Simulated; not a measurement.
# C2H4AlI: a spread of methods and bases, part 2 of 2

Gaussian basis; the settings change from run to run. The steps go on from the part before.

### 5 rPW86-PBE/def2-mTZVPP

Options: a grid of angular degree 23, a point charge of 1.00 e beside it, D4 dispersion.

File in.yaml:

```yaml
crystal:
  periodic: [false, false, false]
  atoms:
    - {symbol: I, position_ang: [-1.564918, -0.489780, 3.243644]}
    - {symbol: Al, position_ang: [-0.506330, -0.165582, 1.060729]}
    - {symbol: C, position_ang: [0.514257, 0.774131, -0.227679]}
    - {symbol: C, position_ang: [-0.043343, -0.651254, -0.709683]}
    - {symbol: H, position_ang: [1.599900, 0.837716, -0.177795]}
    - {symbol: H, position_ang: [0.116503, 1.622598, -0.781772]}
    - {symbol: H, position_ang: [-0.754011, -0.600132, -1.532782]}
    - {symbol: H, position_ang: [0.730243, -1.384699, -0.930461]}
basis:
  gaussian: {orbitals: def2-mTZVPP, final_grid: {core_spheres: 8, valence_spheres: 7, degree: 23}, point_charges: [{charge: 1.00, position_ang: [5.083, 0.162, -0.712]}]}
hamiltonian: {xc: {name: rPW86-PBE}, dispersion: d4}
```

Command:

```sh
> dft run in.yaml --threads 2 --pin off --events-out ev --progress --plain --max-ram 4352MiB
```

The log of the run:

```text
Functional definition: rPW86-PBE
  name "rPW86-PBE"
  cite "Murray, Lee & Langreth, J. Chem. Theory Comput. 5, 2754 (2009) doi:10.1021/ct900365q"
  cite "Perdew, Burke & Ernzerhof, Phys. Rev. Lett. 77, 3865 (1996) doi:10.1103/PhysRevLett.77.3865"
  parent pbe
  exchange = rpw86_x
  correlation = pbe_c
1144 factors; their error is unknown
mean field evaluation 1: about -16837.0650 eV, gradient 8.3e1 eV
mean field evaluation 2: about -16705.2207 eV, gradient 1.8e2 eV
mean field evaluation 4: about -16853.2943 eV, gradient 2.0e1 eV
mean field evaluation 8: about -16854.4610 eV, gradient 1.7e-1 eV
mean field evaluation 16: about -16854.4336 eV, gradient 4.2e-4 eV
mean field -16854.43363706 eV, -619.3890118166 hartree, gradient 5.6e-5 eV, S^2 0.000000; 0 other end points of the search recorded, 0 dependent functions left out
reference -16854.43374013 eV, -619.3890156043 hartree; 27, 27 occupied and 89, 89 virtual orbitals, 1144 factors
Total energy: -16854.61738339 eV, -619.3957643698 hartree
```

It took 0.95 s on 2 threads of Arm Neoverse V2, shared host.

### 6 RPBE/def2-SVPD

This run has charge -1, multiplicity 2, finite nuclei, high accuracy.

Edit in.yaml of step 5 so:

```diff
@@ -12,3 +12,7 @@
 basis:
-  gaussian: {orbitals: def2-mTZVPP, final_grid: {core_spheres: 8, valence_spheres: 7, degree: 23}, point_charges: [{charge: 1.00, position_ang: [5.083, 0.162, -0.712]}]}
-hamiltonian: {xc: {name: rPW86-PBE}, dispersion: d4}
+  gaussian: {orbitals: def2-SVPD, nuclear_model: gaussian}
+total_charge: -1
+magnetization: {spin_polarized: true, initial_magnetization: 1}
+hamiltonian: {xc: {name: RPBE}}
+accuracy: high
+output: {forces: true}
```

Launched as before.

The log of the run:

```text
Functional definition: RPBE
  name "RPBE"
  cite "Hammer, Hansen & Nørskov, Phys. Rev. B 59, 7413 (1999) doi:10.1103/PhysRevB.59.7413"
  cite "Perdew, Burke & Ernzerhof, Phys. Rev. Lett. 77, 3865 (1996) doi:10.1103/PhysRevLett.77.3865"
  parameter kappa = 0.804
  parameter beta = 0.06672455060314922
  exchange = rpbe_x(kappa = kappa, mu = beta*pi^2/3)
  correlation = pbe_c(beta = beta)
2692 factors; integrals over basis functions are off by at most 3.9e-9 eV
mean field evaluation 1: about -16827.9450 eV, gradient 3.4e1 eV
mean field evaluation 2: about -16775.5898 eV, gradient 8.7e1 eV
mean field evaluation 4: about -16834.1557 eV, gradient 7.4e0 eV
mean field evaluation 8: about -16834.6397 eV, gradient 3.0e-1 eV
mean field evaluation 16: about -16834.6404 eV, gradient 6.4e-4 eV
mean field evaluation 32: about -16834.2247 eV, gradient 4.1e0 eV
mean field evaluation 64: about -16834.2979 eV, gradient 4.6e0 eV
mean field -16834.64042977 eV, -618.6616248650 hartree, gradient 9.8e-8 eV, S^2 0.752261; 5 other end points of the search recorded, 0 dependent functions left out
the calculation of the forces begins
reference -16834.64043365 eV, -618.6616250076 hartree; 28, 27 occupied and 103, 104 virtual orbitals, 2692 factors
Total energy: -16834.64043365 eV, -618.6616250076 hartree
Atom 0 at    -1.564918    -0.489780     3.243644 Å, force    -0.879992    -0.271625     1.820860 eV/Å
Atom 1 at    -0.506330    -0.165582     1.060729 Å, force    -0.193126    -0.052480     0.379487 eV/Å
Atom 2 at     0.514257     0.774131    -0.227679 Å, force     0.250650    -0.077784    -0.711924 eV/Å
Atom 3 at    -0.043343    -0.651254    -0.709683 Å, force     0.387097     0.269725    -0.594134 eV/Å
Atom 4 at     1.599900     0.837716    -0.177795 Å, force     0.653910     0.046644     0.042034 eV/Å
Atom 5 at     0.116503     1.622598    -0.781772 Å, force    -0.240299     0.519830    -0.319785 eV/Å
Atom 6 at    -0.754011    -0.600132    -1.532782 Å, force    -0.436642     0.018792    -0.488839 eV/Å
Atom 7 at     0.730243    -1.384699    -0.930461 Å, force     0.458402    -0.453101    -0.127699 eV/Å
Dipole moment:    -0.046277    -0.015185     0.098340 e Å
```

It took 23 s on 2 threads of Arm Neoverse V2, shared host; peak memory 0.59 GiB.

Largest force 2.041 eV/Å, ⟨S²⟩ 0.752.

### 7 B97/ANO-RCC-VTZP

Options: a point charge of 1.00 e beside it, high accuracy.

Edit in.yaml of step 6 so:

```diff
@@ -12,7 +12,4 @@
 basis:
-  gaussian: {orbitals: def2-SVPD, nuclear_model: gaussian}
-total_charge: -1
-magnetization: {spin_polarized: true, initial_magnetization: 1}
-hamiltonian: {xc: {name: RPBE}}
+  gaussian: {orbitals: ANO-RCC-VTZP, point_charges: [{charge: 1.00, position_ang: [5.311, 0.301, 0.029]}]}
+hamiltonian: {xc: {name: B97}}
 accuracy: high
-output: {forces: true}
```

The command is unchanged.

The log of the run:

```text
Functional definition: B97
  name "B97"
  cite "Becke, J. Chem. Phys. 107, 8554 (1997) doi:10.1063/1.475007"
  parameter cx = 0.1943
  parameter cx0 = 0.8094
  parameter cx1 = 0.5073
  parameter cx2 = 0.7481
  parameter css0 = 0.1737
  parameter css1 = 2.3487
  parameter css2 = -2.4868
  parameter cos0 = 0.9454
  parameter cos1 = 0.7471
  parameter cos2 = -4.5961
  exchange = spin_sum(e_x_unif_s*poly(b97_u_x, cx0, cx1, cx2)) + cx*exact_x
  correlation = spin_sum(e_c_pw_same_spin*poly(b97_u_same, css0, css1, css2))
      + integral(e_c_pw_opposite_spin*poly(b97_u_opposite, cos0, cos1, cos2))
3937 factors; integrals over basis functions are off by at most 5.0e-9 eV
mean field evaluation 1: about -202358.8908 eV, gradient 6.9e1 eV
mean field evaluation 2: about -202311.1797 eV, gradient 1.3e2 eV
mean field evaluation 4: about -202370.9628 eV, gradient 9.5e0 eV
mean field evaluation 8: about -202371.1869 eV, gradient 1.2e0 eV
mean field evaluation 16: about -202371.1897 eV, gradient 1.9e-4 eV
mean field -202371.18974633 eV, -7437.0040510584 hartree, gradient 9.1e-8 eV, S^2 0.000000; 0 other end points of the search recorded, 0 dependent functions left out
reference -202371.18975025 eV, -7437.0040512027 hartree; 41, 41 occupied and 177, 177 virtual orbitals, 3937 factors
Total energy: -202371.18975025 eV, -7437.0040512027 hartree
Relativity: scalar
```

It took 2.3 min on 2 threads of Arm Neoverse V2, shared host; peak memory 1.9 GiB.

### 8 B3LYP5/def2-mTZVP

Options: the search for lower states set to off.

Edit in.yaml of step 7 so:

```diff
@@ -12,4 +12,4 @@
 basis:
-  gaussian: {orbitals: ANO-RCC-VTZP, point_charges: [{charge: 1.00, position_ang: [5.311, 0.301, 0.029]}]}
-hamiltonian: {xc: {name: B97}}
-accuracy: high
+  gaussian: {orbitals: def2-mTZVP}
+hamiltonian: {xc: {name: B3LYP5}}
+scf: {lower_state_search: off}
```

Launched as before.

The log of the run:

```text
Functional definition: B3LYP5
  name "B3LYP5"
  cite "Stephens, Devlin, Chabalowski & Frisch, J. Phys. Chem. 98, 11623 (1994) doi:10.1021/j100096a001"
  cite "Becke, Phys. Rev. A 38, 3098 (1988) doi:10.1103/PhysRevA.38.3098"
  cite "Lee, Yang & Parr, Phys. Rev. B 37, 785 (1988) doi:10.1103/PhysRevB.37.785"
  cite "Vosko, Wilk & Nusair, Can. J. Phys. 58, 1200 (1980) doi:10.1139/p80-159"
  parameter a0 = 0.2
  parameter ax = 0.72
  parameter ac = 0.81
  exchange = (1 - a0 - ax)*slater_x + ax*b88_x + a0*exact_x
  correlation = (1 - ac)*vwn5_c + ac*lyp_c
these checks for a lower state are left out or cut short: stability, starts, cluster_reference, orbital_swaps, neighbouring_geometries, increment
1155 factors; their error is unknown
mean field evaluation 1: about -16819.3580 eV, gradient 7.3e1 eV
mean field evaluation 2: about -16768.6837 eV, gradient 1.3e2 eV
mean field evaluation 4: about -16832.4208 eV, gradient 1.0e1 eV
mean field evaluation 8: about -16832.6670 eV, gradient 1.4e-1 eV
mean field evaluation 16: about -16832.8865 eV, gradient 1.3e-4 eV
mean field -16832.88648681 eV, -618.5971686500 hartree, gradient 7.6e-7 eV, S^2 0.000000; 0 other end points of the search recorded, 0 dependent functions left out
reference -16832.88674630 eV, -618.5971781861 hartree; 27, 27 occupied and 81, 81 virtual orbitals, 1155 factors
Total energy: -16832.88674630 eV, -618.5971781861 hartree
Checks for a lower state left out: stability, starts, cluster_reference, orbital_swaps, neighbouring_geometries, increment
```

Wall time 1.1 s (2 threads of Arm Neoverse V2, shared host).

### 9 BLYP/def2-SVPD

Set apart from the defaults: D4 dispersion, high accuracy.

Edit in.yaml of step 8 so:

```diff
@@ -12,4 +12,4 @@
 basis:
-  gaussian: {orbitals: def2-mTZVP}
-hamiltonian: {xc: {name: B3LYP5}}
-scf: {lower_state_search: off}
+  gaussian: {orbitals: def2-SVPD}
+hamiltonian: {xc: {name: BLYP}, dispersion: d4}
+accuracy: high
```

The command is unchanged.

The log of the run:

```text
Functional definition: BLYP
  name "BLYP"
  cite "Becke, Phys. Rev. A 38, 3098 (1988) doi:10.1103/PhysRevA.38.3098"
  cite "Lee, Yang & Parr, Phys. Rev. B 37, 785 (1988) doi:10.1103/PhysRevB.37.785"
  parameter beta = 0.0042
  parameter a = 0.04918
  parameter b = 0.132
  parameter c = 0.2533
  parameter d = 0.349
  exchange = b88_x(beta = beta)
  correlation = lyp_c(a = a, b = b, c = c, d = d)
2691 factors; integrals over basis functions are off by at most 3.9e-9 eV
mean field evaluation 1: about -16815.2270 eV, gradient 7.4e1 eV
mean field evaluation 2: about -16688.7192 eV, gradient 1.7e2 eV
mean field evaluation 4: about -16829.4643 eV, gradient 1.8e1 eV
mean field evaluation 8: about -16830.5753 eV, gradient 3.1e-1 eV
mean field evaluation 16: about -16830.5697 eV, gradient 4.5e-5 eV
mean field -16830.56969905 eV, -618.5120282703 hartree, gradient 3.9e-8 eV, S^2 0.000000; 0 other end points of the search recorded, 0 dependent functions left out
reference -16830.56975781 eV, -618.5120304295 hartree; 27, 27 occupied and 104, 104 virtual orbitals, 2691 factors
Total energy: -16830.91203252 eV, -618.5246087932 hartree
```

Run time: 7.5 s. Hardware: 2 threads of Arm Neoverse V2, shared host; peak memory 0.44 GiB.

### 10 All runs side by side

```
                 level  charge  multiplicity               geometry  functions  energy (eV)     time
    r2SCAN0/def2-mTZVP       0             1                relaxed        108   -16835.468    3.7 s
  wB97M-V/ANO-RCC-VTZP       1             2                 scaled        218  -202352.367     78 s
CAM-B3LYP/ANO-RCC-VTZP       0             1                relaxed        218  -202385.761     24 s
 rPW86-PBE/def2-mTZVPP       0             1  relaxed, point charge        116   -16854.617   0.95 s
        RPBE/def2-SVPD      -1             2                relaxed        131   -16834.640     23 s
      B97/ANO-RCC-VTZP       0             1  relaxed, point charge        218  -202371.190  2.3 min
     B3LYP5/def2-mTZVP       0             1                relaxed        108   -16832.887    1.1 s
        BLYP/def2-SVPD       0             1                relaxed        131   -16830.912    7.5 s
```

### 11 Summary of results

The summary covers parts 1 to 2.

| quantity | value |
| --- | --- |
| runs | 8 |
| quickest | rPW86-PBE/def2-mTZVPP, 0.95 s |
| slowest | B97/ANO-RCC-VTZP, 2.3 min |
| spread of total energies, same state and geometry | 185554.8 eV |
| dipole, same state and geometry | 0.02 to 0.15 D |

B97/ANO-RCC-VTZP took 143 times as long as rPW86-PBE/def2-mTZVPP. The jobs differ in tasks and options as well as level. The totals spread over 185555 eV; they can't be compared across methods or bases. Some of these runs are scalar-relativistic and others not, which shifts the totals of all-electron atoms past neon by eV; core potentials, where a basis has them, take the core out of the total altogether. At the PBE0-D4/def2-TZVP geometry and in the same state, runs without warnings or point charges leave forces up to 0.17 eV/Å (CAM-B3LYP/ANO-RCC-VTZP).
